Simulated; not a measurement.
**NiHg: LDA, GGA and meta-GGA on one cell**

How much do pressure and electronic structure of NiHg hang on the functional? The cell is held and solved under LDA, PBEsol, r²SCAN.

Program: an electronic-structure code. Level of theory: DFT, scalar-relativistic, functionals as named in each step. These are calculated values, not measurements.

1 further run of the same task is left out (it didn't finish).

## (1) The structure to begin with

The structure is tetragonal, space group P4/mmm (No. 123). Conventional cell: a = 2.985 Å, b = 2.985 Å, c = 3.140 Å, α = 90.00°, β = 90.00°, γ = 90.00°. Around Ni (site symmetry 4/mmm) lie 8 Hg at 2.63 Å and 4 Ni at 2.98 to 2.99 Å. Around Hg (site symmetry 4/mmm) lie 8 Ni at 2.63 Å and 4 Hg at 2.98 Å.

Coordinates:

```
Ni Hg
1.0
     2.98500    0.00000    0.00000
     0.00000    2.98500    0.00000
     0.00000    0.00000    3.14000
Ni Hg
1 1
Direct
  0.50000 0.50000 0.50000
  0.00000 0.00000 0.00000
```

Atoms are numbered in the order of the input: Ni1, Hg2.

## (2) LDA, LAPW

Contents of input.yaml:

```yaml
crystal:
  lattice:
    - [2.985, 0.0, 0.0]
    - [0.0, 2.985, 0.0]
    - [0.0, 0.0, 3.14]
  atoms:
    - { symbol: Ni, position: [0.5, 0.5, 0.5], spin: 1.5 }
    - { symbol: Hg, position: [0.0, 0.0, 0.0] }
magnetization:
  spin_polarized: true
kpoints:
  mp_grid: { grid: [14, 14, 13] }
  band_path:
    path:
      - [0.0, 0.0, 0.0]
      - [0.0, 0.5, 0.0]
      - [0.5, 0.5, 0.0]
      - [0.0, 0.0, 0.0]
      - [0.0, 0.0, 0.5]
      - [0.0, 0.5, 0.5]
      - [0.5, 0.5, 0.5]
      - [0.0, 0.0, 0.5]
      - [0.0, 0.5, 0.0]
    npoints: 5
scf:
  occupations: { method: fermi_dirac, width: 0.05 }
hamiltonian:
  xc: lda
  pseudopotentials: { kind: all_electron, lapw: { basis_error: 0.00025 } }
output:
  forces: true
  stress: true
  eigenvalues: true
```

The program printed (excerpt; [...] marks lines left out):

```text
LAPW: plane waves up to 9.366 Å⁻¹, error target 2.5e-4 eV per atom; small_component_spin mean_spin; Ni in spheres of 1.283 Å, 18 of its electrons in bands, Dirac shells []; Hg in spheres of 1.347 Å, 44 of its electrons in bands, Dirac shells []
[...]
Pseudopotentials: kind: all_electron
Pseudopotential: Ni, LAPW, valence charge 18, Koelling and Harmon's equation, gaussian nucleus
Pseudopotential: Hg, LAPW, valence charge 44, Koelling and Harmon's equation, gaussian nucleus
Functional definition: SPW92
[...]
Crystal: 2 atoms, lattice volume = 27.978 Å³
Basis set: ecut = 334.21322763321604 eV, 397 PW (Γ), exchange–correlation at level 2
Bands: 39, of which v1, the nominal top of the filled ones, is band 31 counted from 1 (30 counted from 0)
Symmetry: 16 space group operations
Space group: P4/mmm (ITA 123), of the structure as read, at distance tolerance 3.0e-5 Å
Magnetic group: BNS 123.339 (UNI 999), of the structure as read, at distance tolerance 3.0e-5 Å
k-points: 252 of 2548
[...]
Starting moments: Σ|m| = 1.5 μB on 1 of 2 sites
[...]
SCF iter   1: F=—  HF=-574855.844667 eV  |F-HF|=—  |Δ(HF+E_count)|=         —  Δρ=6.50e-2 (↑3.02e-2 ↓6.50e-2)  dr2=1.85e0  dr2_m=4.16e-1  M=0.140 μB ∫|m|=0.193 μB  β_m=0.30  ethr=2.99e-3  ⟨swp⟩=2.0  Hψ=120884  notcnv=0
[...]
spin=Collinear: Kerker preconditioning applied to the charge; magnetization (m = ρ↑ − ρ↓) channel mixes plain (no charge-response kernel on spin).
[...]
the basis was enlarged: its passes take 456.9 KiB over the memory plan, 2 of 2 planned eigensolver slots
[...]
SCF iter  13: F=-574855.447065 eV  HF=-574855.447065 eV  |F-HF|=1.16e-10  |Δ(HF+E_count)|=   3.38e-9  Δρ=3.22e-7 (↑3.22e-7 ↓3.21e-7)  dr2=1.35e-10  dr2_m=1.71e-13  M=0.000 μB ∫|m|=0.000 μB  ethr=7.95e-12 (applied; sched 3.71e-12)  ⟨swp⟩=2.0  Hψ=55562  notcnv=0
[...]
WARN: the starting moments were not kept: the SCF closed with an absolute magnetisation of 9.5e-7 μB, where they sum to 1.5 μB in size (1 site). That is at most 0.1 of that sum. Measured as dr2_m measures the in/out step, that magnetisation stands 5.3e-14 eV from none, at or under the [...]
NSCF: frozen V_eff on 41 k-points
SCF converged after 13 iterations
Magnetization: 0.0000 μB (31.0000 up, 31.0000 down)
Absolute magnetization: 0.0000 μB (∫|ρ↑−ρ↓|)
Spin contamination: 0.0000 ħ² per cell (⟨S²⟩ above its minimum at these occupations)
Per-site moments (μB) at R_I (Å): [(4.443132954889961e-7, 1.2834306407905873), (-2.1076843381706567e-8, 1.3471609834961542)]
Free energy (F): -574855.447065 eV
[...]
E sigma→0 (E₀):  -574855.443215 eV
Entropy (-TS):   -0.007700 eV (-3.850 meV/atom)
Fermi energy:    22.987183 eV
[...]
--- Forces (eV/Å), atoms counted from 1 ---
  atom   1  Ni     0.00000000     0.00000000    -0.00000000
  atom   2  Hg     0.00000000     0.00000000     0.00000000
[...]
--- Stress (GPa, compression-positive) ---
        3.617946      -0.000000      -0.000000
       -0.000000       3.617946      -0.000000
       -0.000000      -0.000000       2.955824
  P = ⅓ Tr σ = 3.3972 GPa (33.972 kbar)
--- Band table (eV; the first three rows and the last of 504) ---
[...]
```

Wall time 5.3 min (1 thread, shared host).

Result: pressure 3.40 GPa; no gap; the start moments died away.

## (3) LDA, PAW

Edit input.yaml of step 2 so:

```diff
@@ -28,3 +28,3 @@
   xc: lda
-  pseudopotentials: { kind: all_electron, lapw: { basis_error: 0.00025 } }
+  pseudopotentials: { kind: paw }
 output:
@@ -33 +33,2 @@
   eigenvalues: true
+  efg: { contact_densities: true }
```

The program printed (excerpt; [...] marks lines left out):

```text
Hg: output.efg is read without spin–orbit coupling, which moves field gradients at and beside such atoms by some per cent and up to a factor of two; PAW files take it under magnetization.noncollinear and magnetization.spin_orbit
[...]
Pseudopotentials: kind: paw
Pseudopotential: Ni, paw, valence charge 18, recommended cutoff 420 eV (normal)
Pseudopotential: Hg, paw, valence charge 20, recommended cutoff 420 eV (normal)
[... 1 set-up line as earlier in the session ...]
[...]
Crystal: 2 atoms, lattice volume = 27.978 Å³
Basis set: ecut = 420 eV, 535 PW (Γ)
Bands: 24, of which v1, the nominal top of the filled ones, is band 19 counted from 1 (18 counted from 0)
[... 2 set-up lines as earlier in the session ...]
Magnetic group: BNS 123.339 (UNI 999), of the structure as read, at distance tolerance 3.0e-5 Å
k-points: 252 of 2548
[...]
Starting moments: Σ|m| = 1.5 μB on 1 of 2 sites
[...]
WARN: the starting moments were not kept: the SCF closed with an absolute magnetisation of 5.1e-8 μB, where they sum to 1.5 μB in size (1 site). That is at most 0.1 of that sum. Measured as dr2_m measures the in/out step, that magnetisation stands 6.0e-15 eV from none, at or under the [...]
Free energy (F): -19295.622511 eV
[...]
E sigma→0 (E₀):  -19295.618655 eV
Entropy (-TS):   -0.007712 eV (-3.856 meV/atom)
Fermi energy:    20.286553 eV
[...]
--- Forces (eV/Å), atoms counted from 1 ---
  atom   1  Ni     0.00000000    -0.00000000    -0.00000000
  atom   2  Hg    -0.00000000     0.00000000     0.00000000
[...]
--- Stress (GPa, compression-positive) ---
        3.610470      -0.000000      -0.000000
       -0.000000       3.610470      -0.000000
       -0.000000      -0.000000       2.950613
  P = ⅓ Tr σ = 3.3905 GPa (33.905 kbar)
--- PAW observables at the nuclei: V_zz in 10²¹ V/m², potentials from the cell's mean, atoms counted from 1 ---
  atom   1  Ni V_zz =    -0.099259   η = 0.0000   by run symmetry: allowed
            electrostatic potential = -3580.955023 V   contact ρ = 129684.028768 e/Å³   contact ρ_s (e/Å³): all electrons -0.000001, valence -0.000001
  atom   2  Hg V_zz =    -0.912804   η = 0.0000   by run symmetry: allowed
            electrostatic potential = -16800.643010 V   contact ρ = 14075447.876306 e/Å³   contact ρ_s (e/Å³): all electrons -0.000001, valence +0.000000
--- Band table (eV; the first three rows and the last of 504) ---
[... band rows left out ...]
[...]
```

Wall time 29 s (1 thread, shared host).

In short: pressure 3.39 GPa; no gap; the start moments died away; Vzz Ni1 -0.10 (η = 0.00), Hg2 -0.91 (η = 0.00) (10²¹ V/m²).

## (4) PBEsol, LAPW

Edit input.yaml of step 3 so:

```diff
@@ -27,4 +27,4 @@
 hamiltonian:
-  xc: lda
-  pseudopotentials: { kind: paw }
+  xc: pbesol
+  pseudopotentials: { kind: all_electron, lapw: { basis_error: 0.00025 } }
 output:
@@ -33,2 +33 @@
   eigenvalues: true
-  efg: { contact_densities: true }
```

The program printed (excerpt; [...] marks lines left out):

```text
LAPW: plane waves up to 9.365 Å⁻¹, error target 2.5e-4 eV per atom; small_component_spin mean_spin; Ni in spheres of 1.283 Å, 18 of its electrons in bands, Dirac shells []; Hg in spheres of 1.347 Å, 44 of its electrons in bands, Dirac shells []
[...]
[... 3 set-up lines as earlier in the session ...]
Functional definition: PBEsol
[...]
Crystal: 2 atoms, lattice volume = 27.978 Å³
Basis set: ecut = 334.1215767621485 eV, 397 PW (Γ), exchange–correlation at level 2
Bands: 39, of which v1, the nominal top of the filled ones, is band 31 counted from 1 (30 counted from 0)
[... 2 set-up lines as earlier in the session ...]
Magnetic group: BNS 123.339 (UNI 999), of the structure as read, at distance tolerance 3.0e-5 Å
k-points: 252 of 2548
[...]
WARN: the starting moments were not kept: the SCF closed with an absolute magnetisation of 1.5e-6 μB, where they sum to 1.5 μB in size (1 site). That is at most 0.1 of that sum. Measured as dr2_m measures the in/out step, that magnetisation stands 3.0e-13 eV from none, at or under the [...]
NSCF: frozen V_eff on 41 k-points
SCF converged after 13 iterations
Magnetization: 0.0000 μB (31.0000 up, 31.0000 down)
Absolute magnetization: 0.0000 μB (∫|ρ↑−ρ↓|)
Spin contamination: 0.0000 ħ² per cell (⟨S²⟩ above its minimum at these occupations)
Per-site moments (μB) at R_I (Å): [(1.091424755017556e-6, 1.2831480358309566), (-7.827114245628763e-8, 1.3474435884557852)]
Free energy (F): -575032.284226 eV
[...]
E sigma→0 (E₀):  -575032.280285 eV
Entropy (-TS):   -0.007882 eV (-3.941 meV/atom)
Fermi energy:    23.218971 eV
[...]
--- Forces (eV/Å), atoms counted from 1 ---
  atom   1  Ni     0.00000000     0.00000000    -0.00000000
  atom   2  Hg    -0.00000000     0.00000000     0.00000000
[...]
--- Stress (GPa, compression-positive) ---
        9.388055      -0.000000      -0.000000
       -0.000000       9.388055      -0.000000
       -0.000000      -0.000000       8.708255
  P = ⅓ Tr σ = 9.1615 GPa (91.615 kbar)
--- Band table (eV; the first three rows and the last of 504) ---
[...]
```

Wall time 4.8 min (1 thread, shared host).

In short: pressure 9.16 GPa; no gap; the start moments died away.

## (5) PBEsol, PAW

Edit input.yaml of step 4 so:

```diff
@@ -28,3 +28,3 @@
   xc: pbesol
-  pseudopotentials: { kind: all_electron, lapw: { basis_error: 0.00025 } }
+  pseudopotentials: { kind: paw }
 output:
@@ -33 +33,2 @@
   eigenvalues: true
+  efg: { contact_densities: true }
```

The program printed (excerpt; [...] marks lines left out):

```text
Hg: output.efg is read without spin–orbit coupling, which moves field gradients at and beside such atoms by some per cent and up to a factor of two; PAW files take it under magnetization.noncollinear and magnetization.spin_orbit
[...]
[... 4 set-up lines as earlier in the session ...]
[...]
Crystal: 2 atoms, lattice volume = 27.978 Å³
Basis set: ecut = 420 eV, 535 PW (Γ), exchange–correlation on 40×40×48 points (8 copies of the dense FFT grid, shifted against one another)
Bands: 24, of which v1, the nominal top of the filled ones, is band 19 counted from 1 (18 counted from 0)
[... 2 set-up lines as earlier in the session ...]
Magnetic group: BNS 123.339 (UNI 999), of the structure as read, at distance tolerance 3.0e-5 Å
k-points: 252 of 2548
[...]
WARN: the starting moments were not kept: the SCF closed with an absolute magnetisation of 5.0e-7 μB, where they sum to 1.5 μB in size (1 site). That is at most 0.1 of that sum. Measured as dr2_m measures the in/out step, that magnetisation stands 3.5e-13 eV from none, at or under the [...]
Free energy (F): -19472.715398 eV
[...]
E sigma→0 (E₀):  -19472.711456 eV
Entropy (-TS):   -0.007883 eV (-3.942 meV/atom)
Fermi energy:    20.521788 eV
[...]
--- Forces (eV/Å), atoms counted from 1 ---
  atom   1  Ni     0.00000000    -0.00000000    -0.00000000
  atom   2  Hg    -0.00000000     0.00000000     0.00000000
[...]
--- Stress (GPa, compression-positive) ---
        9.362097      -0.000000      -0.000000
       -0.000000       9.362097      -0.000000
       -0.000000      -0.000000       8.680470
  P = ⅓ Tr σ = 9.1349 GPa (91.349 kbar)
--- PAW observables at the nuclei: V_zz in 10²¹ V/m², potentials from the cell's mean, atoms counted from 1 ---
  atom   1  Ni V_zz =    -0.107516   η = 0.0000   by run symmetry: allowed
            electrostatic potential = -3581.050194 V   contact ρ = 130114.217486 e/Å³   contact ρ_s (e/Å³): all electrons -0.000000, valence +0.000001
  atom   2  Hg V_zz =    -0.905563   η = 0.0000   by run symmetry: allowed
            electrostatic potential = -16800.584094 V   contact ρ = 14111636.046997 e/Å³   contact ρ_s (e/Å³): all electrons -0.000005, valence -0.000002
--- Band table (eV; the first three rows and the last of 504) ---
[... band rows left out ...]
[...]
```

It took 29 s on 1 thread, shared host.

Result: pressure 9.13 GPa; no gap; the start moments died away; Vzz Ni1 -0.11 (η = 0.00), Hg2 -0.91 (η = 0.00) (10²¹ V/m²).

## (6) r²SCAN, LAPW

Edit input.yaml of step 5 so:

```diff
@@ -27,4 +27,4 @@
 hamiltonian:
-  xc: pbesol
-  pseudopotentials: { kind: paw }
+  xc: r2scan
+  pseudopotentials: { kind: all_electron, lapw: { basis_error: 0.00025 } }
 output:
@@ -33,2 +33 @@
   eigenvalues: true
-  efg: { contact_densities: true }
```

The program printed (excerpt; [...] marks lines left out):

```text
LAPW: plane waves up to 9.365 Å⁻¹, error target 2.5e-4 eV per atom; small_component_spin mean_spin; Ni in spheres of 1.283 Å, 18 of its electrons in bands, Dirac shells []; Hg in spheres of 1.348 Å, 44 of its electrons in bands, Dirac shells []
[...]
[... 3 set-up lines as earlier in the session ...]
Functional definition: r2SCAN
[...]
Crystal: 2 atoms, lattice volume = 27.978 Å³
Basis set: ecut = 334.1554791838294 eV, 397 PW (Γ), exchange–correlation at level 3
Bands: 39, of which v1, the nominal top of the filled ones, is band 31 counted from 1 (30 counted from 0)
[... 2 set-up lines as earlier in the session ...]
Magnetic group: BNS 123.339 (UNI 999), of the structure as read, at distance tolerance 3.0e-5 Å
k-points: 252 of 2548
[...]
WARN: the starting moments were not kept: the SCF closed with an absolute magnetisation of 3.8e-6 μB, where they sum to 1.5 μB in size (1 site). That is at most 0.1 of that sum. Measured as dr2_m measures the in/out step, that magnetisation stands 1.2e-12 eV from none, at or under the [...]
NSCF: frozen V_eff on 41 k-points
this state was not tested for a lower state beside it, because the mixer in use, unlike msr1, does not test its closes by its own steps (another_mixer; see scf.mixing.algorithm and scf.lower_state_search)
SCF converged after 20 iterations
Magnetization: -0.0000 μB (31.0000 up, 31.0000 down)
Absolute magnetization: 0.0000 μB (∫|ρ↑−ρ↓|)
Spin contamination: 0.0000 ħ² per cell (⟨S²⟩ above its minimum at these occupations)
Per-site moments (μB) at R_I (Å): [(-2.1438263484441222e-6, 1.2830425695529546), (4.797507315856819e-7, 1.3475490547337872)]
Free energy (F): -575281.835308 eV
[...]
E sigma→0 (E₀):  -575281.831654 eV
Entropy (-TS):   -0.007308 eV (-3.654 meV/atom)
Fermi energy:    23.284310 eV
[...]
--- Forces (eV/Å), atoms counted from 1 ---
  atom   1  Ni     0.00000000     0.00000000     0.00000000
  atom   2  Hg     0.00000000     0.00000000     0.00000000
[...]
--- Stress (GPa, compression-positive) ---
       12.904238      -0.000000      -0.000000
       -0.000000      12.904238      -0.000000
       -0.000000      -0.000000      12.164189
  P = ⅓ Tr σ = 12.6576 GPa (126.576 kbar)
--- Band table (eV; the first three rows and the last of 504) ---
[...]
```

It took 7.8 min on 1 thread, shared host.

In short: pressure 12.66 GPa; no gap; the start moments died away.

## (7) r²SCAN, PAW

Edit input.yaml of step 6 so:

```diff
@@ -28,3 +28,3 @@
   xc: r2scan
-  pseudopotentials: { kind: all_electron, lapw: { basis_error: 0.00025 } }
+  pseudopotentials: { kind: paw }
 output:
@@ -33 +33,2 @@
   eigenvalues: true
+  efg: { contact_densities: true }
```

The program printed (excerpt; [...] marks lines left out):

```text
Hg: output.efg is read without spin–orbit coupling, which moves field gradients at and beside such atoms by some per cent and up to a factor of two; PAW files take it under magnetization.noncollinear and magnetization.spin_orbit
[...]
[... 1 set-up line as earlier in the session ...]
Pseudopotential: Ni, paw, valence charge 18, recommended cutoff 500 eV (meta_gga)
Pseudopotential: Hg, paw, valence charge 20, recommended cutoff 500 eV (meta_gga)
[... 1 set-up line as earlier in the session ...]
[...]
Crystal: 2 atoms, lattice volume = 27.978 Å³
Basis set: ecut = 500 eV, 723 PW (Γ), exchange–correlation on 96×96×96 points (64 copies of the dense FFT grid, shifted against one another)
Bands: 24, of which v1, the nominal top of the filled ones, is band 19 counted from 1 (18 counted from 0)
[... 2 set-up lines as earlier in the session ...]
Magnetic group: BNS 123.339 (UNI 999), of the structure as read, at distance tolerance 3.0e-5 Å
k-points: 252 of 2548
[...]
WARN: the starting moments were not kept: the SCF closed with an absolute magnetisation of 3.6e-5 μB, where they sum to 1.5 μB in size (1 site). That is at most 0.1 of that sum. Measured as dr2_m measures the in/out step, that magnetisation stands 2.8e-9 eV from none, at or under the [...]
Free energy (F): -19672.582077 eV
[...]
E sigma→0 (E₀):  -19672.578434 eV
Entropy (-TS):   -0.007286 eV (-3.643 meV/atom)
Fermi energy:    20.582416 eV
[...]
--- Forces (eV/Å), atoms counted from 1 ---
  atom   1  Ni     0.00000000    -0.00000000    -0.00000000
  atom   2  Hg    -0.00000000     0.00000000     0.00000000
[...]
--- Stress (GPa, compression-positive) ---
       12.849636      -0.000000      -0.000000
       -0.000000      12.849636      -0.000000
       -0.000000      -0.000000      12.111094
  P = ⅓ Tr σ = 12.6035 GPa (126.035 kbar)
--- PAW observables at the nuclei: V_zz in 10²¹ V/m², potentials from the cell's mean, atoms counted from 1 ---
  atom   1  Ni V_zz =    -0.047267   η = 0.0000   by run symmetry: allowed
            electrostatic potential = -3581.751995 V   contact ρ = 130266.084433 e/Å³   contact ρ_s (e/Å³): all electrons -0.000255, valence -0.000163
  atom   2  Hg V_zz =    -1.081559   η = 0.0000   by run symmetry: allowed
            electrostatic potential = -16800.655234 V   contact ρ = 14123219.246803 e/Å³   contact ρ_s (e/Å³): all electrons -0.000068, valence -0.000079
--- Band table (eV; the first three rows and the last of 504) ---
[... band rows left out ...]
[...]
```

Wall time 86 s (1 thread, shared host).

In short: pressure 12.60 GPa; no gap; the start moments died away; Vzz Ni1 -0.05 (η = 0.00), Hg2 -1.08 (η = 0.00) (10²¹ V/m²).

## (8) Comparison

| run | pressure (GPa) | Vzz Ni1 (10²¹ V/m²) | Vzz Hg2 (10²¹ V/m²) | SCF cycles, all passes | time |
| --- | --- | --- | --- | --- | --- |
| LDA, LAPW | 3.40 | – | – | 13 | 5.3 min |
| LDA, PAW | 3.39 | -0.10 | -0.91 | 12 | 29 s |
| PBEsol, LAPW | 9.16 | – | – | 13 | 4.8 min |
| PBEsol, PAW | 9.13 | -0.11 | -0.91 | 11 | 29 s |
| r²SCAN, LAPW | 12.66 | – | – | 20 | 7.8 min |
| r²SCAN, PAW | 12.60 | -0.05 | -1.08 | 20 | 86 s |

## (9) What came out

| quantity | value |
| --- | --- |
| pressure, LDA (LAPW) | 3.40 GPa |
| pressure, PBEsol (LAPW) | 9.16 GPa |
| pressure, r²SCAN (LAPW) | 12.66 GPa |

In words: LAPW pressures run LDA (3.4 GPa) < PBEsol (9.2 GPa) < r²SCAN (12.7 GPa); a lower pressure means a smaller equilibrium volume. Over the pairs set side by side here (LDA, PBEsol, r²SCAN), PAW stays within 0.05 GPa of LAPW. Spin-orbit coupling is left out, though the cell holds Hg; in elements this heavy it can shift bands and gaps by tenths of an eV.
